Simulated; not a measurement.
# BaS: Cu on a Ba site, part 2 of 4

A defect calculation: Cu on a Ba site in BaS, supercell of 32 sites, in the charges +1, 0, -1.

DFT PBE, scalar-relativistic, plane waves, PAW. The steps go on from the part before.

## Step 8: Relaxing the defect, charge +1


input.yaml reads:

```yaml
crystal:
  lattice:
    - [-6.4285179479, -6.4285179479, 6.4285179479]
    - [6.4285179479, 6.4285179479, 6.4285179479]
    - [-6.4285179479, 6.4285179479, -6.4285179479]
  atoms:
    - { symbol: Cu, position: [0.0, 0.25, 0.75], spin: 2.0 }
    - { symbol: Ba, position: [0.2470974191, 0.25, 0.5029025809] }
    - { symbol: Ba, position: [0.0, 0.4970974191, 0.5029025809] }
    - { symbol: Ba, position: [0.5, 0.25, 0.25] }
    - { symbol: Ba, position: [0.2470974191, 0.4970974191, 0.2441948382] }
    - { symbol: Ba, position: [0.0, 0.75, 0.25] }
    - { symbol: Ba, position: [0.7529025809, 0.25, -0.0029025809] }
    - { symbol: Ba, position: [0.4941948382, 0.4970974191, -0.0029025809] }
    - { symbol: Ba, position: [0.2470974191, 0.7441948382, -0.0029025809] }
    - { symbol: Ba, position: [0.0, 0.0029025809, -0.0029025809] }
    - { symbol: Ba, position: [0.7529025809, 0.4970974191, 0.75] }
    - { symbol: Ba, position: [0.5, 0.75, 0.75] }
    - { symbol: Ba, position: [0.2470974191, 0.0029025809, 0.75] }
    - { symbol: Ba, position: [0.7529025809, 0.7558051618, 0.5029025809] }
    - { symbol: Ba, position: [0.5058051618, 0.0029025809, 0.5029025809] }
    - { symbol: Ba, position: [0.7529025809, 0.0029025809, 0.2558051618] }
    - { symbol: S, position: [0.0, 0.4882845071, -0.0117154929] }
    - { symbol: S, position: [0.2382845071, 0.4882845071, 0.75] }
    - { symbol: S, position: [0.0, 0.75, 0.75] }
    - { symbol: S, position: [0.5, 0.5, 0.5] }
    - { symbol: S, position: [0.25, 0.75, 0.5] }
    - { symbol: S, position: [0.0, 0.0117154929, 0.5117154929] }
    - { symbol: S, position: [0.75, 0.5, 0.25] }
    - { symbol: S, position: [0.5, 0.75, 0.25] }
    - { symbol: S, position: [0.25, 0.0, 0.25] }
    - { symbol: S, position: [0.0, 0.25, 0.25] }
    - { symbol: S, position: [0.75, 0.75, 0.0] }
    - { symbol: S, position: [0.5, 0.0, 0.0] }
    - { symbol: S, position: [0.2382845071, 0.25, -0.0117154929] }
    - { symbol: S, position: [0.7617154929, 0.0117154929, 0.75] }
    - { symbol: S, position: [0.5, 0.25, 0.75] }
    - { symbol: S, position: [0.7617154929, 0.25, 0.5117154929] }
  host:
    lattice:
      - [0.0, 3.214258974, 3.214258974]
      - [3.214258974, 0.0, 3.214258974]
      - [3.214258974, 3.214258974, 0.0]
    atoms:
      - { symbol: Ba, position: [0.0, 0.0, 0.0] }
      - { symbol: S, position: [0.5, 0.5, 0.5] }
total_charge: 1
basis:
  ecutwfc: 420
  xc_grid: 2
kpoints:
  mp_grid: { grid: [2, 2, 2], shift: [0.5, 0.5, 0.5] }
hamiltonian:
  xc: pbe
scf:
  occupations: { method: gaussian, width: 0.01 }
output:
  forces: true
  stress: false
  eigenvalues: true
  populations: true
  charged_corrections:
    defect_position: [0.0, 0.25, 0.75]
    epsilon: [[15.3131, 0.0, 0.0], [0.0, 15.3131, 0.0], [0.0, 0.0, 15.3131]]
  write_density: true
  write_potential: true
  elf: true
  volumetric_format: npy
magnetization:
  spin_polarized: true
relax:
  adjacent_minimum: "off"
  f_tol: 0.025
  max_steps: 45
```

The run is started by

```console
dft run input.yaml --threads 4 --pin off --max-ram 6144MiB --backend cpu --events-out ev --progress --plain --runs-dir out
```

Standard output (excerpt; [...] marks lines left out):

```text
Warning: RAYON_NUM_THREADS=4 ignored (pool sized by the plan → 4); use --threads N
[...]
Pseudopotentials: kind: paw
Pseudopotential: Cu, paw, valence charge 19, recommended cutoff 420 eV (normal), Cu.paw
Pseudopotential: Ba, paw, valence charge 10, recommended cutoff 420 eV (normal), Ba.paw
Pseudopotential: S, paw, valence charge 6, recommended cutoff 420 eV (normal), S.paw
Functional definition: PBE
[...]
Crystal: 32 atoms, lattice volume = 1062.656 Å³
[...]
at 10 of the mixer's solves, the last at iteration 37, it left a direction of its history that read negative out of its fit and stepped the other way along it
[...]
relax step   1: F+E_penalty+E_count = -110367.93914174 eV  Δ(F+E_penalty+E_count) = +0.000e0 eV  max|allowed force component| = 1.181e-1 eV/Å  Δτ_max = 0.0000 Å  (43 SCF iters, dr2 threshold 1.56e-5 eV, accepted)
[...]
Starting moments: Σ|m| = 2 μB on 1 of 32 sites; this step starts from the density that it was given
[...]
```

## Step 9: More of the same log: Cu on a Ba site (a), charge +1, atoms relaxed at the host's cell

The log, continued (excerpt; [...] marks lines left out):

```text
SCF iter   1: F=—  HF=-110368.014296 eV  |F-HF|=—  |Δ(HF+E_count)|=         —  Δρ=9.98e-3 (↑2.60e-4 ↓9.98e-3)  dr2=1.32e0  dr2_m=2.41e-1  M=2.000 μB ∫|m|=2.198 μB  β_m=0.30  ethr=4.99e-4  ⟨swp⟩=1.0  Hψ=1578  notcnv=0  defer=107
[...]
spin=Collinear: Resta preconditioning applied to the charge; magnetization (m = ρ↑ − ρ↓) channel mixes plain (no charge-response kernel on spin).
[...]
SCF converged after 8 iterations
Magnetization: 2.0000 μB (133.0000 up, 131.0000 down)
Absolute magnetization: 2.1943 μB (∫|ρ↑−ρ↓|, with the PAW one-centre terms)
Spin contamination: 0.0050 ħ² per cell (⟨S²⟩ above its minimum at these occupations)
[...]
Free energy (F): -110368.040846 eV
[...]
E sigma→0 (E₀):  -110368.040846 eV
Fermi energy:    5.475236 eV
[...]
```

## Step 10: More of the same log: Cu on a Ba site (a), charge +1, atoms relaxed at the host's cell

The log, continued:

```text
  E_aug_tail   = 0.000276  (compensation charges beyond the density's cutoff)
  E_ewald      = -14462.069603
  E_smearing   = -0.000000  (= −TS)
  E_closure    = 0.000000  (closes the sum)
  E_deformation_potential = 13.635735  (in the stress; not in F)
  Σ components = -110368.040846   (vs F -110368.040846, Δ=0.00e0)
--- Forces (eV/Å), atoms counted from 1 ---
  atom   1  Cu     0.00000000    -0.00000000     0.00000000
  atom   2  Ba    -0.00000000     0.00039981    -0.00039981
  atom   3  Ba    -0.00039981    -0.00000000    -0.00039981
  atom   4  Ba    -0.00000000    -0.00000000     0.00000000
  atom   5  Ba     0.00039981    -0.00039981    -0.00000000
  atom   6  Ba    -0.00000000     0.00000000    -0.00000000
  atom   7  Ba     0.00000000    -0.00039981     0.00039981
  atom   8  Ba     0.00039981     0.00000000    -0.00039981
  atom   9  Ba     0.00000000    -0.00039981    -0.00039981
  atom  10  Ba     0.00039981     0.00000000     0.00039981
  atom  11  Ba    -0.00039981    -0.00039981     0.00000000
  atom  12  Ba    -0.00000000     0.00000000    -0.00000000
  atom  13  Ba     0.00039981     0.00039981     0.00000000
  atom  14  Ba    -0.00000000     0.00039981     0.00039981
  atom  15  Ba    -0.00039981    -0.00000000     0.00039981
  atom  16  Ba    -0.00039981     0.00039981    -0.00000000
  atom  17  S      0.00000000     0.00449466     0.00000000
  atom  18  S     -0.00000000     0.00000000     0.00449466
  atom  19  S     -0.00000000     0.00000000    -0.00000000
  atom  20  S      0.00000000     0.00000000    -0.00000000
  atom  21  S     -0.00000000     0.00000000    -0.00000000
  atom  22  S     -0.00000000    -0.00449466     0.00000000
  atom  23  S      0.00000000    -0.00000000    -0.00000000
  atom  24  S     -0.00000000     0.00000000     0.00000000
  atom  25  S     -0.00000000     0.00000000    -0.00000000
  atom  26  S     -0.00000000     0.00000000    -0.00000000
  atom  27  S     -0.00000000     0.00000000    -0.00000000
  atom  28  S     -0.00000000     0.00000000     0.00000000
  atom  29  S     -0.00449466     0.00000000    -0.00000000
  atom  30  S     -0.00000000     0.00000000    -0.00449466
  atom  31  S     -0.00000000    -0.00000000     0.00000000
  atom  32  S      0.00449466    -0.00000000     0.00000000
  max |Σ_I F_I| component: 1.73e-18 eV/Å
--- Charged-cell corrections in eV (Makov–Payne, q = +1.000 e, ε = 15.313) ---
  F (periodic)     = -110368.040846  (uncorrected; the corrections below are reported, never added to it)
  E_corr1          = +0.133085  (monopole, q²α_M/2εL)
  F Makov-Payne    = -110367.907761  (F + E_corr1; no measured alignment; for a localised charge, not one spread in a band: unchecked)
  no potential alignment in this run, which stands beside a crystal: run the host's input off dft write-host-input, and read the two finished runs by dft place-levels (neither reads a slab, a wire or a sheet, whose cell leaves a vacuum)
--- Band table (eV) ---
[... 4 lines left out ...]
--- Relaxed structure (7 steps of the walk, 6 accepted, 0 SCFs on fresh bases) ---
  F+E_penalty+E_count = -110368.04084576 eV   max|allowed force component| = 4.495e-3 eV/Å
  atoms:
    - { symbol: Cu, position: [0.0, 0.24999999999999994, 0.75] }
    - { symbol: Ba, position: [0.24691958103088033, 0.25, 0.5030804189691196] }
    - { symbol: Ba, position: [-4.336808689942018e-19, 0.49691958103088035, 0.5030804189691197] }
    - { symbol: Ba, position: [0.5, 0.25000000000000006, 0.25] }
    - { symbol: Ba, position: [0.24691958103088035, 0.4969195810308804, 0.24383916206176062] }
    - { symbol: Ba, position: [0.0, 0.75, 0.24999999999999994] }
    - { symbol: Ba, position: [0.7530804189691197, 0.25000000000000006, -0.003080418969119675] }
    - { symbol: Ba, position: [0.4938391620617606, 0.4969195810308803, -0.0030804189691196852] }
    - { symbol: Ba, position: [0.2469195810308803, 0.7438391620617607, -0.003080418969119675] }
    - { symbol: Ba, position: [0.0, 0.0030804189691196857, -0.0030804189691196857] }
    - { symbol: Ba, position: [0.7530804189691196, 0.49691958103088035, 0.7500000000000001] }
    - { symbol: Ba, position: [0.49999999999999994, 0.75, 0.7500000000000001] }
    - { symbol: Ba, position: [0.24691958103088024, 0.003080418969119647, 0.75] }
    - { symbol: Ba, position: [0.7530804189691196, 0.7561608379382392, 0.5030804189691196] }
    - { symbol: Ba, position: [0.5061608379382394, 0.003080418969119695, 0.5030804189691197] }
    - { symbol: Ba, position: [0.7530804189691197, 0.003080418969119675, 0.2561608379382394] }
    - { symbol: S, position: [0.0, 0.4708580605556074, -0.02914193944439261] }
    - { symbol: S, position: [0.22085806055560733, 0.4708580605556073, 0.75] }
    - { symbol: S, position: [-1.6865507435344288e-20, 0.7500000000000001, 0.7500000000000001] }
    - { symbol: S, position: [0.5, 0.5, 0.5] }
    - { symbol: S, position: [0.24999999999999997, 0.75, 0.49999999999999994] }
    - { symbol: S, position: [0.0, 0.02914193944439261, 0.5291419394443926] }
    - { symbol: S, position: [0.75, 0.49999999999999994, 0.25] }
    - { symbol: S, position: [0.49999999999999994, 0.75, 0.25] }
    - { symbol: S, position: [0.25, 6.746202974137633e-20, 0.25] }
    - { symbol: S, position: [-1.6865507435344206e-20, 0.25, 0.25] }
    - { symbol: S, position: [0.7500000000000001, 0.7500000000000001, 4.216376858836014e-20] }
    - { symbol: S, position: [0.5, 0.0, 0.0] }
    - { symbol: S, position: [0.22085806055560736, 0.25, -0.02914193944439263] }
    - { symbol: S, position: [0.7791419394443927, 0.029141939444392577, 0.7500000000000001] }
    - { symbol: S, position: [0.5, 0.25000000000000006, 0.75] }
    - { symbol: S, position: [0.7791419394443926, 0.24999999999999997, 0.5291419394443926] }
--- Löwdin populations: 32 sites ---
  site symbol       q [e]    m [muB]
     0     Cu     18.1907     0.4020
     1     Ba      8.3975    -0.0001
     2     Ba      8.3975    -0.0001
     3     Ba      8.3834     0.0109
     4     Ba      8.3975    -0.0001
     5     Ba      8.3834     0.0109
     6     Ba      8.3975    -0.0001
     7     Ba      8.3975    -0.0001
     8     Ba      8.3975    -0.0001
     9     Ba      8.3975    -0.0001
    10     Ba      8.3975    -0.0001
    11     Ba      8.3834     0.0109
    12     Ba      8.3975    -0.0001
    13     Ba      8.3975    -0.0001
    14     Ba      8.3975    -0.0001
    15     Ba      8.3975    -0.0001
    16      S      7.0986     0.2513
    17      S      7.0986     0.2513
    18      S      7.3108     0.0010
    19      S      7.3052     0.0052
    20      S      7.3052     0.0052
    21      S      7.0986     0.2513
    22      S      7.3052     0.0052
    23      S      7.3108     0.0010
    24      S      7.3052     0.0052
    25      S      7.3108     0.0010
    26      S      7.3052     0.0052
    27      S      7.3052     0.0052
    28      S      7.0986     0.2513
    29      S      7.0986     0.2513
    30      S      7.3108     0.0010
    31      S      7.0986     0.2513
  spilling = 0.015995 (of n_electrons = 264.000000)
```

Run time: 88 s. Hardware: 4 threads of AMD EPYC 9R45 (Zen 5), shared host; peak memory 3.4 GiB.

Relaxation path:

| step | energy from step 1 (eV/cell) | largest force component (eV/Å) |
| --- | --- | --- |
| 1 | 0.0000 | 0.1181 |
| 2 | -0.0221 | 0.0898 |
| 3 | -0.0734 | 0.0792 |
| 4x | -0.0247 | 0.2442 |
| 5 | -0.0961 | 0.0563 |
| 6 | -0.1000 | 0.0313 |
| 7 | -0.1017 | 0.0045 |

Step 1 is the start. 1 step was tried and not accepted (marked x).

The largest move, 0.22 Å, is shared by several atoms, S30 among them.

The cell's moment is 2.00 μB; within the atoms' spheres the largest parts sit on Cu1 (0.48), S22 (0.18), S32 (0.18), S18 (0.18), S30 (0.18), S17 (0.18).

For the maps the cell is shifted so that the defect's site lies at its middle.

Density in a lattice plane of the grid's cell (edges 11.13 and 11.13 Å, at 0.500 of the third edge), which holds Cu and Ba and S.

Ten even steps from '0' (-0.04 e/Å³) to '9' (70.19 e/Å³):
```
000000000000000000000000
000000000000000000000000
000000000000000000000000
000000000000000000000000
000000000000000000000000
000000000000000000000000
000000000000000000000000
000000000000000000000000
000000000000000000000000
000000000001910000000000
000000000000000000000000
000000000000000000000000
000000000000000000000000
000000000000000000000000
000000000000000000000000
000000000000000000000000
000000000000000000000000
000000000000000000000000
000000000000000000000000
000000000000000000000000
```
Columns run along the first of these edges and rows up along the second, over one cell in 24 and 20 even steps from the bottom left corner. Atoms in the plane (fractional): Cu at (0.50, 0.50), Ba at (0.75, 0.25), Ba at (0.00, 0.00), Ba at (0.25, 0.75), S at (0.50, 0.00), S at (0.72, 0.72), S at (0.00, 0.50), S at (0.28, 0.28).

ELF in the same plane.

Ten even steps from ' ' (0.01) to '@' (0.93):
```
**@@**          ::##@@%%##@@%%==          **@@##
%%==              --##%%%%##==    ..::..  ::##@@
          --%%%%**..::++++::    --####**--    ..
        ++@@####@@++          ++%%@@%%%%##--    
      --@@++  ::@@==        ==%%@@==::%%%%++..  
      ==@@##++@@##          ++%%##  **@@%%--    
++++::..**%%%%++          ..==%%%%%%@@%%==    ::
%%%%##--  ..            ......==**##**::    ==##
##%%@@##::            ..--::........      ==%%@@
  ++@@##--          ..==@@==..          --##@@++
##@@%%==      ........::--..            ::##@@%%
%%##==    ::**##**==......            ..  --##%%
++::    ==%%@@%%%%%%==..          ++%%%%**..::++
      --%%@@**  ##%%++          ##@@++##@@==    
    ..++%%%%::==@@%%==        ==@@::  ++@@--    
      --##%%%%@@%%++          ++@@####@@++      
  ..    --**####--    ::++++::..**%%%%--        
%%@@##::  ..::..    ==##%%%%##--              ==
**##@@**          ==%%@@##%%@@##::          **@@
  --@@==        --##@@++  ++@@##--        ==@@--
```
Columns run along the first of these edges and rows up along the second, over one cell in 24 and 20 even steps from the bottom left corner. Atoms in the plane (fractional): Cu at (0.50, 0.50), Ba at (0.75, 0.25), Ba at (0.00, 0.00), Ba at (0.25, 0.75), S at (0.50, 0.00), S at (0.72, 0.72), S at (0.00, 0.50), S at (0.28, 0.28).

Both are smooth fields of the valence electrons: close to the nuclei they are not physical.

Spin density (up less down) in a lattice plane of the grid's cell (edges 11.13 and 11.13 Å, at 0.500 of the third edge), which holds Cu and Ba and S.

Values in e/Å³, 12 rows by 12 columns:
```
 0.00  0.00  0.00  0.00  0.00  0.00  0.00  0.00  0.00  0.00  0.00  0.00
 0.00  0.00  0.00  0.00  0.00  0.00  0.00  0.00  0.00  0.02  0.02  0.00
 0.00  0.00  0.00  0.00  0.00  0.00  0.00  0.00  0.01  0.08  0.02  0.00
 0.00  0.00  0.00  0.00  0.00  0.00  0.00  0.01  0.11  0.01  0.00  0.00
 0.00  0.00  0.00  0.00  0.00  0.00 -0.01  0.00  0.01  0.00  0.00  0.00
 0.00  0.00  0.00  0.00  0.00 -0.01  2.30 -0.01  0.00  0.00  0.00  0.00
 0.00  0.00  0.00  0.00  0.01  0.00 -0.01  0.00  0.00  0.00  0.00  0.00
 0.00  0.00  0.00  0.01  0.11  0.01  0.00  0.00  0.00  0.00  0.00  0.00
 0.00  0.00  0.02  0.08  0.01  0.00  0.00  0.00  0.00  0.00  0.00  0.00
 0.00  0.00  0.02  0.02  0.00  0.00  0.00  0.00  0.00  0.00  0.00  0.00
 0.00  0.00  0.00  0.00  0.00  0.00  0.00  0.00  0.00  0.00  0.00  0.00
 0.00  0.00  0.00  0.00  0.00  0.00  0.00  0.00  0.00  0.00  0.00  0.00
```
Columns run along the first of these edges and rows up along the second, over one cell in 12 and 12 even steps from the bottom left corner. Atoms in the plane (fractional): Cu at (0.50, 0.50), Ba at (0.75, 0.25), Ba at (0.00, 0.00), Ba at (0.25, 0.75), S at (0.50, 0.00), S at (0.72, 0.72), S at (0.00, 0.50), S at (0.28, 0.28).

Outside the cores ELF peaks at 0.89 in the shell around S, 0.8 Å from S.

## Step 11: Charge +1, second spin start

From the relaxed positions the run starts again with a total moment of 4 μB; the lower of the two states is kept.

input.yaml reads:

```yaml
crystal:
  lattice:
    - [-6.4285179479, -6.4285179479, 6.4285179479]
    - [6.4285179479, 6.4285179479, 6.4285179479]
    - [-6.4285179479, 6.4285179479, -6.4285179479]
  atoms:
    - { symbol: Cu, position: [0.0, 0.25, 0.75], spin: 4.0 }
    - { symbol: Ba, position: [0.246919581, 0.25, 0.503080419] }
    - { symbol: Ba, position: [0.0, 0.496919581, 0.503080419] }
    - { symbol: Ba, position: [0.5, 0.25, 0.25] }
    - { symbol: Ba, position: [0.246919581, 0.496919581, 0.2438391621] }
    - { symbol: Ba, position: [0.0, 0.75, 0.25] }
    - { symbol: Ba, position: [0.753080419, 0.25, -0.003080419] }
    - { symbol: Ba, position: [0.4938391621, 0.496919581, -0.003080419] }
    - { symbol: Ba, position: [0.246919581, 0.7438391621, -0.003080419] }
    - { symbol: Ba, position: [0.0, 0.003080419, -0.003080419] }
    - { symbol: Ba, position: [0.753080419, 0.496919581, 0.75] }
    - { symbol: Ba, position: [0.5, 0.75, 0.75] }
    - { symbol: Ba, position: [0.246919581, 0.003080419, 0.75] }
    - { symbol: Ba, position: [0.753080419, 0.7561608379, 0.503080419] }
    - { symbol: Ba, position: [0.5061608379, 0.003080419, 0.503080419] }
    - { symbol: Ba, position: [0.753080419, 0.003080419, 0.2561608379] }
    - { symbol: S, position: [0.0, 0.4708580606, -0.0291419394] }
    - { symbol: S, position: [0.2208580606, 0.4708580606, 0.75] }
    - { symbol: S, position: [0.0, 0.75, 0.75] }
    - { symbol: S, position: [0.5, 0.5, 0.5] }
    - { symbol: S, position: [0.25, 0.75, 0.5] }
    - { symbol: S, position: [0.0, 0.0291419394, 0.5291419394] }
    - { symbol: S, position: [0.75, 0.5, 0.25] }
    - { symbol: S, position: [0.5, 0.75, 0.25] }
    - { symbol: S, position: [0.25, 0.0, 0.25] }
    - { symbol: S, position: [0.0, 0.25, 0.25] }
    - { symbol: S, position: [0.75, 0.75, 0.0] }
    - { symbol: S, position: [0.5, 0.0, 0.0] }
    - { symbol: S, position: [0.2208580606, 0.25, -0.0291419394] }
    - { symbol: S, position: [0.7791419394, 0.0291419394, 0.75] }
    - { symbol: S, position: [0.5, 0.25, 0.75] }
    - { symbol: S, position: [0.7791419394, 0.25, 0.5291419394] }
  host:
    lattice:
      - [0.0, 3.214258974, 3.214258974]
      - [3.214258974, 0.0, 3.214258974]
      - [3.214258974, 3.214258974, 0.0]
    atoms:
      - { symbol: Ba, position: [0.0, 0.0, 0.0] }
      - { symbol: S, position: [0.5, 0.5, 0.5] }
total_charge: 1
basis:
  ecutwfc: 420
  xc_grid: 2
kpoints:
  mp_grid: { grid: [2, 2, 2], shift: [0.5, 0.5, 0.5] }
hamiltonian:
  xc: pbe
scf:
  occupations: { method: gaussian, width: 0.01 }
output:
  forces: true
  stress: false
  eigenvalues: true
  populations: true
  charged_corrections:
    defect_position: [0.0, 0.25, 0.75]
    epsilon: [[15.3131, 0.0, 0.0], [0.0, 15.3131, 0.0], [0.0, 0.0, 15.3131]]
magnetization:
  spin_polarized: true
relax:
  adjacent_minimum: "off"
  f_tol: 0.025
  max_steps: 45
```

The run is started by

```console
dft run input.yaml --threads 4 --pin off --max-ram 6144MiB --backend cpu --events-out ev --progress --plain --runs-dir out
```

Standard output (excerpt; [...] marks lines left out):

```text
Warning: RAYON_NUM_THREADS=4 ignored (pool sized by the plan → 4); use --threads N
[...]
[... 5 set-up lines as earlier in the session ...]
[...]
Crystal: 32 atoms, lattice volume = 1062.656 Å³
[...]
Fermi energy:    5.475244 eV
[...]
--- Forces (eV/Å), atoms counted from 1 ---
  atom   1  Cu     0.00000000    -0.00000000     0.00000000
  atom   2  Ba    -0.00000000     0.00040186    -0.00040186
  atom   3  Ba    -0.00040186    -0.00000000    -0.00040186
  atom   4  Ba     0.00000000    -0.00000000    -0.00000000
  atom   5  Ba     0.00040186    -0.00040186     0.00000000
  atom   6  Ba    -0.00000000     0.00000000    -0.00000000
  atom   7  Ba     0.00000000    -0.00040186     0.00040186
  atom   8  Ba     0.00040186     0.00000000    -0.00040186
[...]
```

## Step 12: The log goes on: Cu on a Ba site (a), charge +1, atoms relaxed at the host's cell, started again with a moment of 4 muB

The log, continued (excerpt; [...] marks lines left out):

```text
  atom  24  S     -0.00000000     0.00000000     0.00000000
  atom  25  S      0.00000000     0.00000000     0.00000000
  atom  26  S     -0.00000000     0.00000000     0.00000000
  atom  27  S      0.00000000     0.00000000    -0.00000000
  atom  28  S      0.00000000     0.00000000     0.00000000
  atom  29  S     -0.00446710     0.00000000     0.00000000
  atom  30  S     -0.00000000     0.00000000    -0.00446710
[...]
    19      S      7.3052     0.0052
    20      S      7.3052     0.0052
    21      S      7.0986     0.2513
    22      S      7.3052     0.0052
    23      S      7.3108     0.0010
    24      S      7.3052     0.0052
    25      S      7.3108     0.0010
    26      S      7.3052     0.0052
    27      S      7.3052     0.0052
    28      S      7.0986     0.2513
    29      S      7.0986     0.2513
    30      S      7.3108     0.0010
    31      S      7.0986     0.2513
  spilling = 0.015995 (of n_electrons = 264.000000)
```

It took 23 s on 4 threads of AMD EPYC 9R45 (Zen 5), shared host; peak memory 3.3 GiB.

Relaxation path:

| step | energy from step 1 (eV/cell) | largest force component (eV/Å) |
| --- | --- | --- |
| 1 | 0.0000 | 0.0046 |
| 2 | 0.0000 | 0.0045 |

Step 1 is the start. Step 2 solves the same geometry again.

The cell's moment is 2.00 μB; within the atoms' spheres the largest parts sit on Cu1 (0.48), S22 (0.18), S32 (0.18), S29 (0.18), S17 (0.18), S30 (0.18).

Both starts end within 3 meV of each other, with 2.00 and 2.00 μB.

(Part 2 of 4 ends here.)
